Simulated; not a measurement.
# In2S: further runs on a relaxed guess, part 2 of 2

This session takes a relaxed cell of In2S and sets out to see whether it has a gap, which orbitals make up the states near it and how charge is shared, tighten the relaxation and test it by its phonons.

DFT PBE, scalar-relativistic, plane waves, PAW. The steps go on from the part before.

### Step 5. Phonon dispersion

input.yaml reads:

```yaml
crystal:
  lattice:
    - [3.9452833065, 0.0, 0.0]
    - [0.0, 3.9452833065, 0.0]
    - [0.0, 0.0, 5.4404171449]
  atoms:
    - { symbol: In, position: [0.5, 0.0, 0.6615368005] }
    - { symbol: In, position: [0.0, 0.5, 0.3384631995] }
    - { symbol: S, position: [0.0, 0.0, 0.0] }
basis:
  ecutwfc: 420
kpoints:
  mp_grid: { grid: [12, 12, 10] }
hamiltonian:
  xc: pbe
scf:
  occupations: { method: fermi_dirac, width: 0.15 }
output:
  eigenvalues: true
phonons:
  method: dfpt
  eigenvectors: true
  qmesh: [2, 2, 1]
  temperatures: { t_max: 1000, t_step: 100 }
  qpath:
    path:
      - [[0.0, 0.0, 0.0], [0.0, 0.5, 0.0], [0.5, 0.5, 0.0], [0.0, 0.0, 0.0], [0.0, 0.0, 0.5], [0.0, 0.5, 0.5], [0.5, 0.5, 0.5], [0.0, 0.0, 0.5]]
      - [[0.0, 0.5, 0.0], [0.0, 0.5, 0.5]]
      - [[0.5, 0.5, 0.0], [0.5, 0.5, 0.5]]
    npoints: 8
```

Command:

```bash
$ dft run input.yaml --threads 1 --pin off --max-ram 2048MiB --backend cpu --events-out ev --progress --plain --runs-dir out
```

Output:

```text
Warning: RAYON_NUM_THREADS=1 ignored (pool sized by the plan → 1); use --threads N
band count auto-derived: 21 (N_el = 32.0; filled up to band 16; 20 by the electrons, moments and atoms)
Engine: dft, aarch64-unknown-linux-gnu
Pseudopotentials: kind: paw
Pseudopotential: In, paw, valence charge 13, recommended cutoff 420 eV (normal), In.paw
Pseudopotential: S, paw, valence charge 6, recommended cutoff 420 eV (normal), S.paw
Functional definition: PBE
  parameter kappa = 0.804
  parameter beta = 0.06672455060314922
  exchange = pbe_x(kappa = kappa, mu = beta*pi^2/3)
  correlation = pbe_c(beta = beta)
Crystal: 3 atoms, lattice volume = 84.682 Å³
Basis set: ecut = 420 eV, 1651 PW (Γ), exchange–correlation on 54×54×80 points (8 copies of the dense FFT grid, shifted against one another)
Bands: 21, of which v1, the nominal top of the filled ones, is band 16 counted from 1 (15 counted from 0)
Symmetry: 8 space group operations
k-points: 168 of 1440 (time reversal used)
Non-local potential: In, projectors of the file, l = 0: 2, l = 1: 2, l = 2: 2, l = 3: 2
Non-local potential: S, projectors of the file, l = 0: 2, l = 1: 2, l = 2: 2
PAW form: soft (Blöchl's): semilocal exchange-correlation on the pseudo side does not see the compensation charge
PAW one-centre angular grid: In, 590 points (default); XC on 64 Gauss nodes
PAW one-centre angular grid: S, 110 points (default); XC on 64 Gauss nodes
Initial density: superposition of atomic densities (neutral atoms: chi_scale 0, normalization atom), corrected by the library's trained network
Initial wavefunctions: pseudopotential atomic-orbital guess
Functional: x = pbe(κ = 0.804, μ = 0.2195149727645171), c = pbe(β = 0.06672455060314922)
SCF iter   1: F=—  HF=-12098.615928 eV  |F-HF|=—  |Δ(HF+E_count)|=         —  Δρ=1.52e-3  dr2=3.35e-3  ethr=1.77e-3  ⟨swp⟩=5.4  Hψ=16662  notcnv=0
preconditioner: auto → Kerker (q_TF=auto, 2.320 Å⁻¹)  [metal: Δε(μ)=0.008 eV  Ē_g=14.423 eV  σ=0.150 eV  W_gap=0.01  n_scr=20 (ndim 8)  ℏωp=22.8 eV  f_vac=0.017  D(μ)=0.62/eV (n_scr^D=0)]
SCF iter   2: F=—  HF=-12098.613932 eV  |F-HF|=—  |Δ(HF+E_count)|=   2.00e-3  Δρ=9.39e-4  dr2=9.26e-4  ethr=1.05e-5  ⟨swp⟩=2.0  Hψ=6634  notcnv=0
SCF iter   3: F=—  HF=-12098.614167 eV  |F-HF|=—  |Δ(HF+E_count)|=   2.35e-4  Δρ=3.69e-4  dr2=1.78e-4  ethr=2.89e-6  ⟨swp⟩=2.9  Hψ=6326  notcnv=0
SCF iter   4: F=—  HF=-12098.614244 eV  |F-HF|=—  |Δ(HF+E_count)|=   7.71e-5  Δρ=1.78e-4  dr2=4.17e-5  ethr=5.55e-7  ⟨swp⟩=2.0  Hψ=4248  notcnv=0
SCF iter   5: F=—  HF=-12098.614259 eV  |F-HF|=—  |Δ(HF+E_count)|=   1.45e-5  Δρ=4.05e-5  dr2=3.18e-6  ethr=1.30e-7  ⟨swp⟩=3.0  Hψ=6781  notcnv=0
SCF iter   6: F=—  HF=-12098.614256 eV  |F-HF|=—  |Δ(HF+E_count)|=   2.67e-6  Δρ=1.49e-5  dr2=4.97e-7  ethr=9.94e-9  ⟨swp⟩=2.0  Hψ=4415  notcnv=0
SCF iter   7: F=—  HF=-12098.614257 eV  |F-HF|=—  |Δ(HF+E_count)|=   3.89e-7  Δρ=5.97e-6  dr2=5.09e-8  ethr=1.55e-9  ⟨swp⟩=2.1  Hψ=4792  notcnv=0
SCF iter   8: F=—  HF=-12098.614257 eV  |F-HF|=—  |Δ(HF+E_count)|=   2.73e-8  Δρ=1.35e-6  dr2=2.37e-9  ethr=1.59e-10  ⟨swp⟩=2.5  Hψ=5768  notcnv=0
SCF iter   9: F=—  HF=-12098.614257 eV  |F-HF|=—  |Δ(HF+E_count)|=  3.87e-10  Δρ=3.56e-7  dr2=1.69e-10  ethr=7.40e-12  ⟨swp⟩=2.9  Hψ=6860  notcnv=0
SCF iter  10: F=—  HF=-12098.614257 eV  |F-HF|=—  |Δ(HF+E_count)|=  8.73e-11  Δρ=1.16e-7  dr2=1.95e-11  ethr=1.00e-12  ⟨swp⟩=2.4  Hψ=5214  notcnv=0
SCF iter  11: F=-12098.614257 eV  HF=-12098.614257 eV  |F-HF|=0.00e0  |Δ(HF+E_count)|=  2.00e-11  Δρ=3.70e-8  dr2=1.56e-12  ethr=1.00e-12  ⟨swp⟩=5.6  Hψ=13669  notcnv=0
SCF 1 converged in 11 iterations: F = -12098.614257 eV  dr2 = 1.56e-12
phonons: the bands overlap, so this run is a metal and interpolates without the dipole-dipole term. If the crystal is really an insulator or semiconductor, its LO-TO splitting is missing
NSCF: frozen V_eff on 168 k-points
NSCF: frozen V_eff on 294 k-points
DFPT response loops at q = (0, 0, 0) (fractional): preconditioner auto → Kerker (q_TF=auto, 2.320 Å⁻¹) (partly filled bands, converged f_vac=0.019); β = 1.00, the filter's whole step (`scf.mixing.beta` (0.50) is not read by the response loops under this deck's `scf.mixing.preconditioner`; to damp them name `kerker` or `kerker_dos`, under which they read `scf.mixing.beta`, and type it under 1.00, their step now; both keys bind the ground state too); Broyden in place of MSR1
NSCF: frozen V_eff on 588 k-points
DFPT response loops at q = (0, -0.5, 0) (fractional): mixed as the last ones told, above
```

Wall time 19 min (1 thread of Arm Neoverse N1, shared host).

The run hit its time limit, so its numbers aren't used.

### Step 6. Zone-centre modes

input.yaml, as its differences from that of step 5:

```diff
@@ -22,9 +22 @@
   eigenvectors: true
-  qmesh: [2, 2, 1]
-  temperatures: { t_max: 1000, t_step: 100 }
-  qpath:
-    path:
-      - [[0.0, 0.0, 0.0], [0.0, 0.5, 0.0], [0.5, 0.5, 0.0], [0.0, 0.0, 0.0], [0.0, 0.0, 0.5], [0.0, 0.5, 0.5], [0.5, 0.5, 0.5], [0.0, 0.0, 0.5]]
-      - [[0.0, 0.5, 0.0], [0.0, 0.5, 0.5]]
-      - [[0.5, 0.5, 0.0], [0.5, 0.5, 0.5]]
-    npoints: 8
```

Command:

```bash
$ dft run input.yaml --threads 1 --pin off --max-ram 2048MiB --backend cpu --events-out ev --progress --plain --runs-dir out
```

Output:

```text
Warning: RAYON_NUM_THREADS=1 ignored (pool sized by the plan → 1); use --threads N
band count auto-derived: 21 (N_el = 32.0; filled up to band 16; 20 by the electrons, moments and atoms)
zone centre: on kpoints.mp_grid the ground state, and the responses unless they are solved on pairs of k-points, stand on 294 of the mesh's 1440 k-points, reduced under 4 symmetry operations, with k and −k counted as one. Each operation leaves every solved displacement unchanged or reverses it
Engine: dft, aarch64-unknown-linux-gnu
Pseudopotentials: kind: paw
Pseudopotential: In, paw, valence charge 13, recommended cutoff 420 eV (normal), In.paw
Pseudopotential: S, paw, valence charge 6, recommended cutoff 420 eV (normal), S.paw
Functional definition: PBE
  parameter kappa = 0.804
  parameter beta = 0.06672455060314922
  exchange = pbe_x(kappa = kappa, mu = beta*pi^2/3)
  correlation = pbe_c(beta = beta)
Crystal: 3 atoms, lattice volume = 84.682 Å³
Basis set: ecut = 420 eV, 1651 PW (Γ), exchange–correlation on 54×54×80 points (8 copies of the dense FFT grid, shifted against one another)
Bands: 21, of which v1, the nominal top of the filled ones, is band 16 counted from 1 (15 counted from 0)
Symmetry: 8 space group operations
k-points: 294 of 1440 (irreducible under 4 space group operations, time reversal used)
Non-local potential: In, projectors of the file, l = 0: 2, l = 1: 2, l = 2: 2, l = 3: 2
Non-local potential: S, projectors of the file, l = 0: 2, l = 1: 2, l = 2: 2
PAW form: soft (Blöchl's): semilocal exchange-correlation on the pseudo side does not see the compensation charge
PAW one-centre angular grid: In, 590 points (default); XC on 64 Gauss nodes
PAW one-centre angular grid: S, 110 points (default); XC on 64 Gauss nodes
Initial density: superposition of atomic densities (neutral atoms: chi_scale 0, normalization atom), corrected by the library's trained network
Initial wavefunctions: pseudopotential atomic-orbital guess
Functional: x = pbe(κ = 0.804, μ = 0.2195149727645171), c = pbe(β = 0.06672455060314922)
SCF iter   1: F=—  HF=-12098.615928 eV  |F-HF|=—  |Δ(HF+E_count)|=         —  Δρ=1.52e-3  dr2=3.35e-3  ethr=1.77e-3  ⟨swp⟩=5.4  Hψ=29269  notcnv=0
preconditioner: auto → Kerker (q_TF=auto, 2.320 Å⁻¹)  [metal: Δε(μ)=0.008 eV  Ē_g=14.423 eV  σ=0.150 eV  W_gap=0.01  n_scr=20 (ndim 8)  ℏωp=22.8 eV  f_vac=0.017  D(μ)=0.62/eV (n_scr^D=0)]
SCF iter   2: F=—  HF=-12098.613932 eV  |F-HF|=—  |Δ(HF+E_count)|=   2.00e-3  Δρ=9.38e-4  dr2=9.26e-4  ethr=1.05e-5  ⟨swp⟩=2.0  Hψ=11586  notcnv=0
SCF iter   3: F=—  HF=-12098.614168 eV  |F-HF|=—  |Δ(HF+E_count)|=   2.36e-4  Δρ=3.68e-4  dr2=1.77e-4  ethr=2.90e-6  ⟨swp⟩=2.9  Hψ=11077  notcnv=0
SCF iter   4: F=—  HF=-12098.614243 eV  |F-HF|=—  |Δ(HF+E_count)|=   7.51e-5  Δρ=1.78e-4  dr2=4.17e-5  ethr=5.52e-7  ⟨swp⟩=2.0  Hψ=7453  notcnv=0
SCF iter   5: F=—  HF=-12098.614258 eV  |F-HF|=—  |Δ(HF+E_count)|=   1.49e-5  Δρ=4.05e-5  dr2=3.18e-6  ethr=1.30e-7  ⟨swp⟩=3.0  Hψ=11885  notcnv=0
SCF iter   6: F=—  HF=-12098.614256 eV  |F-HF|=—  |Δ(HF+E_count)|=   1.95e-6  Δρ=1.48e-5  dr2=4.97e-7  ethr=9.94e-9  ⟨swp⟩=2.0  Hψ=7709  notcnv=0
SCF iter   7: F=—  HF=-12098.614257 eV  |F-HF|=—  |Δ(HF+E_count)|=   3.90e-7  Δρ=5.95e-6  dr2=5.10e-8  ethr=1.55e-9  ⟨swp⟩=2.1  Hψ=8181  notcnv=0
SCF iter   8: F=—  HF=-12098.614257 eV  |F-HF|=—  |Δ(HF+E_count)|=   2.75e-8  Δρ=1.33e-6  dr2=2.32e-9  ethr=1.59e-10  ⟨swp⟩=2.4  Hψ=9467  notcnv=0
SCF iter   9: F=—  HF=-12098.614257 eV  |F-HF|=—  |Δ(HF+E_count)|=  3.86e-10  Δρ=3.50e-7  dr2=1.65e-10  ethr=7.25e-12  ⟨swp⟩=3.0  Hψ=12000  notcnv=0
SCF iter  10: F=—  HF=-12098.614257 eV  |F-HF|=—  |Δ(HF+E_count)|=  9.46e-11  Δρ=1.09e-7  dr2=1.75e-11  ethr=1.00e-12  ⟨swp⟩=2.3  Hψ=8477  notcnv=0
SCF iter  11: F=-12098.614257 eV  HF=-12098.614257 eV  |F-HF|=0.00e0  |Δ(HF+E_count)|=  1.27e-11  Δρ=3.65e-8  dr2=1.47e-12  ethr=1.00e-12  ⟨swp⟩=5.6  Hψ=23835  notcnv=0
SCF 1 converged in 11 iterations: F = -12098.614257 eV  dr2 = 1.47e-12
DFPT response loops at Γ: preconditioner auto → Kerker (q_TF=auto, 2.320 Å⁻¹) (partly filled bands, converged f_vac=0.019); β = 1.00, the filter's whole step (`scf.mixing.beta` (0.50) is not read by the response loops under this deck's `scf.mixing.preconditioner`; to damp them name `kerker` or `kerker_dos`, under which they read `scf.mixing.beta`, and type it under 1.00, their step now; both keys bind the ground state too); Broyden in place of MSR1
the response loops of the zone centre start from zero, take more passes and end by a threshold: the memory limit or budget leaves too little room for the subspace of the ground state's own states beside the solves, or none could be made (phonons.method)
```

Wall time 6.2 min (1 thread of Arm Neoverse N1, shared host).

Time ran out before the run ended; nothing from it is used below.

### Step 7. What came out

The summary covers parts 1 to 2.

| quantity | value |
| --- | --- |
| gap | none (metal) |
| states at the Fermi level | 0.57 per eV per cell |
| Bader charges | In +0.47, S -0.93 e |

It comes out metallic. Of the projected weight within 0.25 eV of the Fermi level, the largest part is In 5p (46 %) and In 5s (33 %). Charge transfer between the atoms is moderate (Bader charges up to 0.9 e). The final runs have no spin polarisation, so no magnetic state was tried and one may lie lower.
